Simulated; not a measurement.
# YZn: a listed cell, distorted in several ways, part 2 of 2

Aim: see how energy, forces, stress and gap of YZn answer to moves of single atoms, further strains and shifts, distortions that keep the symmetry. Nothing is relaxed unless a step says so.

DFT PBE, scalar-relativistic, plane waves, PAW. The steps go on from the part before.

## 6. A distortion that keeps the symmetry

What differs from the listed cell: strain xx, yy, zz, yz, xz, xy = -1.0, -1.0, -1.0, +0.0, +0.0, +0.0 %.

Contents of input.yaml:

```yaml
crystal:
  lattice:
    - [0.0, 2.9327941625, 2.9327941625]
    - [2.9327941625, 0.0, 2.9327941625]
    - [2.9327941625, 2.9327941625, 0.0]
  atoms:
    - { symbol: "Y", position: [0.0, 0.0, 0.0] }
    - { symbol: Zn, position: [0.5, 0.5, 0.5] }
basis:
  ecutwfc: 420
kpoints:
  mp_grid: { grid: [12, 12, 12] }
hamiltonian:
  xc: pbe
scf:
  occupations: { method: gaussian, width: 0.1 }
output:
  forces: true
  stress: true
  eigenvalues: true
```

Run with:

```bash
> dft run input.yaml --threads 1 --pin off --max-ram 1331MiB --backend cpu --events-out ev --progress --plain --runs-dir out
```

Standard output, shortened:

```text
Warning: RAYON_NUM_THREADS=1 ignored (pool sized by the plan → 1); use --threads N
[...]
Pseudopotentials: kind: paw
Pseudopotential: Y, paw, valence charge 11, recommended cutoff 420 eV (normal), Y.paw
Pseudopotential: Zn, paw, valence charge 12, recommended cutoff 420 eV (normal), Zn.paw
Functional definition: PBE
[...]
Crystal: 2 atoms, lattice volume = 50.452 Å³
Basis set: ecut = 420 eV, 965 PW (Γ), exchange–correlation on 60×60×60 points (8 copies of the dense FFT grid, shifted against one another)
Bands: 16, of which v1, the nominal top of the filled ones, is band 12 counted from 1 (11 counted from 0)
Symmetry: 48 space group operations
Space group: Fm-3m (ITA 225), of the structure as read, at distance tolerance 3.7e-5 Å
k-points: 72 of 1728
[...]
SCF iter   1: F=—  HF=-7167.883923 eV  |F-HF|=—  |Δ(HF+E_count)|=         —  Δρ=3.03e-3  dr2=3.97e-3  ethr=1.77e-3  ⟨swp⟩=5.7  Hψ=5592  notcnv=0
[...]
SCF iter   6: F=-7167.882988 eV  HF=-7167.882988 eV  |F-HF|=3.72e-8  |Δ(HF+E_count)|=   1.51e-6  Δρ=1.53e-5  dr2=6.37e-8  ethr=4.35e-10  ⟨swp⟩=4.3  Hψ=4997  notcnv=0
[...]
SCF converged after 6 iterations
Free energy (F): -7167.882988 eV
[...]
E sigma→0 (E₀):  -7167.877608 eV
Entropy (-TS):   -0.010761 eV (-5.380 meV/atom)
Fermi energy:    8.997407 eV
[...]
--- Forces (eV/Å), atoms counted from 1 ---
  atom   1  Y     -0.00000000     0.00000000     0.00000000
  atom   2  Zn     0.00000000    -0.00000000    -0.00000000
[...]
--- Stress (GPa, compression-positive) ---
        1.528265      -0.000000      -0.000000
        0.000000       1.528265       0.000000
        0.000000       0.000000       1.528265
  P = ⅓ Tr σ = 1.5283 GPa (15.283 kbar)
--- Band table (eV; the first three rows and the last of 72) ---
  k-point 0: bands = ["-33.8139", "-13.7421", "-13.7421", "-13.7421", "1.7376", "1.7376", "1.8301", "1.8301", "1.8301", "2.4473", "10.6643", "10.6643", "10.6643", "11.7162", "11.7162", "14.0526"]
[...]
```

It took 5.8 s on 1 thread of an x86-64 CPU, shared host; peak memory 0.38 GiB.

## 7. Changing settings: ecutwfc 250 eV, eigensolver.kind davidson

input.yaml: that of step 6 with these lines changed.

```diff
@@ -9,3 +9,3 @@
 basis:
-  ecutwfc: 420
+  ecutwfc: "250 eV"
 kpoints:
@@ -16,5 +16,6 @@
   occupations: { method: gaussian, width: 0.1 }
+  eigensolver: { kind: davidson }
 output:
   forces: true
+  eigenvalues: true
   stress: true
-  eigenvalues: true
```

Run with:

```bash
> dft run input.yaml --threads 1 --pin off --max-ram 1331MiB --backend cpu --events-out ev --progress --plain --runs-dir out
```

Standard output, shortened:

```text
Warning: basis.ecutwfc = 250 eV is below the records' recommended 420 eV, and the density's cutoff is lower with it unless basis.ecutrho_ratio is high enough to keep the records' density cutoff: compare with a run at a higher cutoff
Warning: RAYON_NUM_THREADS=1 ignored (pool sized by the plan → 1); use --threads N
[...]
[... 4 set-up lines as earlier in the session ...]
[...]
Crystal: 2 atoms, lattice volume = 50.452 Å³
Basis set: ecut = 250 eV, 459 PW (Γ), exchange–correlation on 48×48×48 points (8 copies of the dense FFT grid, shifted against one another)
Bands: 16, of which v1, the nominal top of the filled ones, is band 12 counted from 1 (11 counted from 0)
[... 2 set-up lines as earlier in the session ...]
k-points: 72 of 1728
[...]
SCF iter   1: F=—  HF=-7166.840527 eV  |F-HF|=—  |Δ(HF+E_count)|=         —  Δρ=1.15e-2  dr2=3.01e-2  ethr=1.77e-3  ⟨swp⟩=5.9  Hψ=4428  notcnv=1
[...]
SCF iter   8: F=-7166.697897 eV  HF=-7166.697897 eV  |F-HF|=1.95e-9  |Δ(HF+E_count)|=   3.49e-8  Δρ=2.32e-6  dr2=4.77e-9  ethr=5.81e-10  ⟨swp⟩=3.0  Hψ=2331  notcnv=0
[...]
SCF converged after 8 iterations
Free energy (F): -7166.697897 eV
[...]
E sigma→0 (E₀):  -7166.692573 eV
Entropy (-TS):   -0.010649 eV (-5.325 meV/atom)
Fermi energy:    8.975085 eV
[...]
--- Forces (eV/Å), atoms counted from 1 ---
  atom   1  Y     -0.00000000     0.00000000     0.00000000
  atom   2  Zn     0.00000000    -0.00000000     0.00000000
[...]
--- Stress (GPa, compression-positive) ---
        1.543724       0.000000      -0.000000
        0.000000       1.543724       0.000000
        0.000000      -0.000000       1.543724
  P = ⅓ Tr σ = 1.5437 GPa (15.437 kbar)
--- Band table (eV; the first three rows and the last of 72) ---
  k-point 0: bands = ["-33.8930", "-13.7983", "-13.7983", "-13.7983", "1.0184", "1.0184", "1.0978", "1.0978", "1.0978", "2.4591", "10.6073", "10.6073", "10.6073", "11.7340", "11.7340", "14.1063"]
[...]
```

It took 4.9 s on 1 thread of an x86-64 CPU, shared host; peak memory 0.32 GiB.

| run | ending | energy change | pressure (GPa) | gap (eV) | force (eV/Å) | cycles | time |
| --- | --- | --- | --- | --- | --- | --- | --- |
| step 6 | converged | 0 | 1.5 | 0.00 | 0.00 | 6 | 5.8 s |
| variant | converged | +592.5 meV/atom | 1.5 | 0.00 | 0.00 | 8 | 4.9 s |

Changing the cutoff and solver moves the energy by +592.5 meV/atom. The lower cutoff gives the higher energy: the smaller basis describes the state less well. The log warns that the cutoff is under what these potentials recommend, so the shift is basis error. The variant is not converged in its settings.

## 8. A change within the space group

Against the listed cell: strain xx, yy, zz, yz, xz, xy = -1.6, -1.6, -1.6, +0.0, +0.0, +0.0 %.

input.yaml: that of step 6 with these lines changed.

```diff
@@ -2,5 +2,5 @@
   lattice:
-    - [0.0, 2.9327941625, 2.9327941625]
-    - [2.9327941625, 0.0, 2.9327941625]
-    - [2.9327941625, 2.9327941625, 0.0]
+    - [0.0, 2.9154014288, 2.9154014288]
+    - [2.9154014288, 0.0, 2.9154014288]
+    - [2.9154014288, 2.9154014288, 0.0]
   atoms:
@@ -20 +20,2 @@
   eigenvalues: true
+  populations: true
```

Run with:

```bash
> dft run input.yaml --threads 1 --pin off --max-ram 1331MiB --backend cpu --events-out ev --progress --plain --runs-dir out
```

Standard output, shortened:

```text
Warning: RAYON_NUM_THREADS=1 ignored (pool sized by the plan → 1); use --threads N
[...]
[... 4 set-up lines as earlier in the session ...]
[...]
Crystal: 2 atoms, lattice volume = 49.559 Å³
Basis set: ecut = 420 eV, 941 PW (Γ), exchange–correlation on 60×60×60 points (8 copies of the dense FFT grid, shifted against one another)
Bands: 16, of which v1, the nominal top of the filled ones, is band 12 counted from 1 (11 counted from 0)
[... 2 set-up lines as earlier in the session ...]
k-points: 72 of 1728
[...]
SCF iter   1: F=—  HF=-7167.872499 eV  |F-HF|=—  |Δ(HF+E_count)|=         —  Δρ=3.14e-3  dr2=4.09e-3  ethr=1.77e-3  ⟨swp⟩=5.7  Hψ=5580  notcnv=0
[...]
SCF converged after 6 iterations
Free energy (F): -7167.871508 eV
[...]
E sigma→0 (E₀):  -7167.866178 eV
Entropy (-TS):   -0.010660 eV (-5.330 meV/atom)
Fermi energy:    9.195946 eV
[...]
--- Forces (eV/Å), atoms counted from 1 ---
  atom   1  Y     -0.00000000     0.00000000     0.00000000
  atom   2  Zn     0.00000000    -0.00000000    -0.00000000
[...]
--- Stress (GPa, compression-positive) ---
        2.612140       0.000000       0.000000
        0.000000       2.612140       0.000000
        0.000000       0.000000       2.612140
  P = ⅓ Tr σ = 2.6121 GPa (26.121 kbar)
--- Band table (eV; the first three rows and the last of 72) ---
  k-point 0: bands = ["-33.5489", "-13.4799", "-13.4799", "-13.4799", "1.9077", "1.9077", "2.0026", "2.0026", "2.0026", "2.5949", "10.8905", "10.8905", "10.8905", "11.9735", "11.9735", "14.3241"]
[...]
--- Löwdin populations: 2 sites ---
  site symbol       q [e]
     0      Y     11.4161
     1     Zn     11.1427
  spilling = 0.019182 (of n_electrons = 23.000000)
```

Run time: 6.8 s. Hardware: 1 thread of an x86-64 CPU, shared host; peak memory 0.37 GiB.

Per atom:

| atom | Löwdin electrons |
| --- | --- |
| Y1 | 11.42 |
| Zn2 | 11.14 |

The Löwdin counts miss 0.44 of the 23 electrons, which the atomic orbitals do not span, so they are no charges.

## 9. A single atom displaced

What differs from the listed cell: atom 1 (Y) moved by 0.09 Å.

Contents of input.yaml:

```yaml
crystal:
  lattice:
    - [0.0, 2.962987, 2.962987]
    - [2.962987, 0.0, 2.962987]
    - [2.962987, 2.962987, 0.0]
  atoms:
    - { symbol: "Y", position: [0.0243234277, -0.0097502959, -0.0153426255] }
    - { symbol: Zn, position: [0.5, 0.5, 0.5] }
basis:
  ecutwfc: 420
kpoints:
  mp_grid: { grid: [10, 10, 10] }
hamiltonian:
  xc: pbe
scf:
  occupations: { method: gaussian, width: 0.1 }
output:
  forces: true
  stress: true
  eigenvalues: true
```

Run with:

```bash
> dft run input.yaml --threads 1 --pin off --max-ram 1331MiB --backend cpu --events-out ev --progress --plain --runs-dir out
```

Standard output, shortened:

```text
Warning: RAYON_NUM_THREADS=1 ignored (pool sized by the plan → 1); use --threads N
[...]
[... 4 set-up lines as earlier in the session ...]
[...]
Crystal: 2 atoms, lattice volume = 52.026 Å³
Basis set: ecut = 420 eV, 965 PW (Γ), exchange–correlation on 60×60×60 points (8 copies of the dense FFT grid, shifted against one another)
Bands: 16, of which v1, the nominal top of the filled ones, is band 12 counted from 1 (11 counted from 0)
Symmetry: 1 space group operations
Space group: P1 (ITA 1), of the structure as read, at distance tolerance 3.7e-5 Å
k-points: 504 of 1000 (time reversal used)
[...]
SCF iter   1: F=—  HF=-7167.876602 eV  |F-HF|=—  |Δ(HF+E_count)|=         —  Δρ=2.97e-3  dr2=3.97e-3  ethr=1.77e-3  ⟨swp⟩=5.8  Hψ=39269  notcnv=0
[...]
SCF iter   6: F=-7167.875831 eV  HF=-7167.875831 eV  |F-HF|=1.69e-8  |Δ(HF+E_count)|=   2.03e-7  Δρ=1.18e-5  dr2=4.58e-8  ethr=4.35e-10  ⟨swp⟩=3.6  Hψ=34660  notcnv=0
[...]
SCF converged after 6 iterations
Free energy (F): -7167.875831 eV
[...]
E sigma→0 (E₀):  -7167.870591 eV
Entropy (-TS):   -0.010480 eV (-5.240 meV/atom)
Fermi energy:    8.669978 eV
[...]
--- Forces (eV/Å), atoms counted from 1 ---
  atom   1  Y      0.23112381    -0.08120675    -0.13235836
  atom   2  Zn    -0.23114641     0.08121454     0.13237109
[...]
--- Stress (GPa, compression-positive) ---
        0.096069       0.044068       0.071622
        0.044068      -0.229130      -0.025471
        0.071622      -0.025471      -0.151378
  P = ⅓ Tr σ = -0.0948 GPa (-0.948 kbar)
--- Band table (eV; the first three rows and the last of 504) ---
  k-point 0: bands = ["-34.2589", "-14.1845", "-14.1829", "-14.1824", "1.4394", "1.4426", "1.5271", "1.5275", "1.5311", "2.2009", "10.2631", "10.2709", "10.2821", "11.2542", "11.2752", "13.6210"]
[...]
```

Wall time 56 s (1 thread of an x86-64 CPU, shared host); peak memory 0.73 GiB.

## 10. Summary of results

What follows sums up all 2 parts.

| step | case | energy (meV/atom) | pressure (GPa) | largest force (eV/Å) | gap on the mesh (eV) |
| --- | --- | --- | --- | --- | --- |
| 2 | a distortion that keeps the symmetry | +0.0 | 2.9 | 0.00 | 0.00 |
| 3 | a change within a subgroup | +18.5 | 6.1 | 0.00 | 0.00 |
| 5 | a distortion that keeps the symmetry | -2.1 | 2.5 | 0.00 | 0.00 |
| 6 | a distortion that keeps the symmetry | -7.3 | 1.5 | 0.00 | 0.00 |
| 8 | a change within the space group | -1.6 | 2.6 | 0.00 | 0.00 |
| 9 | a single atom displaced | -3.8* | -0.1 | 0.28 | 0.00 |

Energies are counted from step 2, with the smearing taken to zero; a star marks another k mesh, which can shift energies by itself, so starred rows don't rank against the others. A gap of 0.00 means none on the mesh at this level.

Among the distorted cells of the listed formula and level the largest force, 0.28 eV/Å, comes in step 9, shared by 2 atoms. The pressure is 6.1 GPa in the smallest cell and -0.1 GPa in the largest; between them shape and moved atoms count too. The distorted cells of the listed formula and level show no gap on the mesh.
